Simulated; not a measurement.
# MgSe: a line through a two-coordinate scan

One line of a two-coordinate grid on MgSe (P6_3mc, No. 186; 4 atoms in the cell): equal engineering shear yz, xz and xy is varied, at equal normal strain along x, y and z = −5.0 %.

Program: an electronic-structure code. Level of theory: DFT LDA, scalar-relativistic, plane waves, PAW. These are calculated values, not measurements.

1 further run of the same task is left out (set aside as unsound or not needed).

### Step 1. Starting point

It takes space group P6_3mc (No. 186, hexagonal). Conventional cell: a = 4.171 Å, b = 4.171 Å, c = 6.717 Å, α = 90.00°, β = 90.00°, γ = 120.00°. Mg (site symmetry 3m) is surrounded by 4 Se at 2.54 to 2.55 Å. Around Se (site symmetry 3m) lie 4 Mg at 2.54 to 2.55 Å.

Coordinates:

```cif
data_structure
_symmetry_space_group_name_H-M 'P6_3mc'
_symmetry_Int_Tables_number 186
_cell_length_a 4.1709
_cell_length_b 4.1709
_cell_length_c 6.7175
_cell_angle_alpha 90.000
_cell_angle_beta 90.000
_cell_angle_gamma 120.000
_cell_volume 101.20
loop_
_atom_site_label
_atom_site_type_symbol
_atom_site_symmetry_multiplicity
_atom_site_Wyckoff_symbol
_atom_site_fract_x
_atom_site_fract_y
_atom_site_fract_z
_atom_site_occupancy
Mg1 Mg 2 b 0.66667 0.33333 0.49788 1
Se1 Se 2 b 0.66667 0.33333 0.87712 1
```

It goes back to an entry of the Materials Project, which need not be the stable form.

It is the result of an earlier relaxation at this level (volume 25.30 Å³/atom; gap on the mesh: 2.55 eV).

### Step 2. The scan

The energy is mapped over two homogeneous strains (x along [1 0 0], y along [1 2 0], z along [0 0 1] of the conventional cell).

- equal engineering shear yz, xz and xy: 5 values from −7.0 to 7.0 %
- equal normal strain along x, y and z: 5 values from −5.0 to 5.0 %

Nothing else is relaxed (fractional coordinates fixed). Energies count from the relaxed crystal. Points are written as (first, second).

### Step 3. Grid point (−7.0 %, −5.0 %)

input.yaml

```yaml
crystal:
  lattice:
    - [3.9623412266, -0.1459809925, -0.1459809926]
    - [-2.1075938613, 3.504478657, -0.0534327517]
    - [-0.2351112891, -0.2351112891, 6.3815921328]
  atoms:
    - { symbol: Mg, position: [0.6666666667, 0.3333333333, 0.4978803711] }
    - { symbol: Mg, position: [0.3333333333, 0.6666666667, 0.9978803711] }
    - { symbol: Se, position: [0.6666666667, 0.3333333333, 0.8771196289] }
    - { symbol: Se, position: [0.3333333333, 0.6666666667, 0.3771196289] }
basis:
  ecutwfc: 520.0
kpoints:
  mp_grid: { grid: [6, 6, 4] }
hamiltonian:
  xc: lda
scf:
  occupations: { method: gaussian, width: 0.05 }
output:
  forces: true
  stress: true
  eigenvalues: true
```

Launch:

```bash
$ dft run input.yaml --threads 1 --pin off --max-ram 2048MiB --backend cpu --events-out ev --progress --plain --runs-dir out
```

Further runs follow: the other points of the line.

What does the calculation give? Wanted: for each run, equal engineering shear yz, xz and xy; energy; slope; pressure; largest force on an atom.

**Answer**, as computed:

```
equal engineering shear yz, xz and xy (%)  step  energy (meV/atom)  slope (meV/atom per %)  pressure (GPa)  band gap on the k-mesh (eV)  largest force on an atom (eV/Å)
                                     −7.0     3                153                   −13.8           11.37                         2.96                             1.66
                                     −3.5     4                117                    −6.6           10.87                         3.16                             0.75
                                      0.0     5                106                     0.0           10.71                         3.28                             0.03
                                      3.5     6                117                     6.2           10.87                         3.20                             0.64
                                      7.0     7                149                    12.2           11.33                         3.03                             1.20
```

Energies count from the relaxed crystal. Slopes come from the forces (and the stress, where the cell changes), not from differences of energies.

The lowest point of the line is at 0.0 %, 106 meV/atom from the zero. Energies and slopes round the minimum, fitted together, put the minimum at 0.00 %, with a curvature of about 1.8 meV/atom per %². Divided by the reference volume, that is a stiffness of about 120 GPa for this pattern of strain, with the ions clamped. The highest point computed, at −7.0 %, lies 47 meV/atom above the lowest. This is one cut through a surface in two coordinates; the map's lowest point lies off it. With the other coordinates free, the energies away from the reference would be the same or lower.

The gaps are Kohn-Sham values of a semilocal functional, not quasiparticle or optical gaps. Such gaps usually fall short of the measured ones.

Cost: 7 timed runs behind this (inputs of 4 atoms) took 6.9 s to 7.6 min of wall time each (median 18 s), on one thread of Intel Xeon Platinum 8259CL (Skylake/Cascade Lake). Of these: LDA single point (5 runs), 6.9 to 20 s each; LDA cell relaxation, 49 s. Each time covers all that its run computed. The hosts were shared with other jobs. The program was a development build.
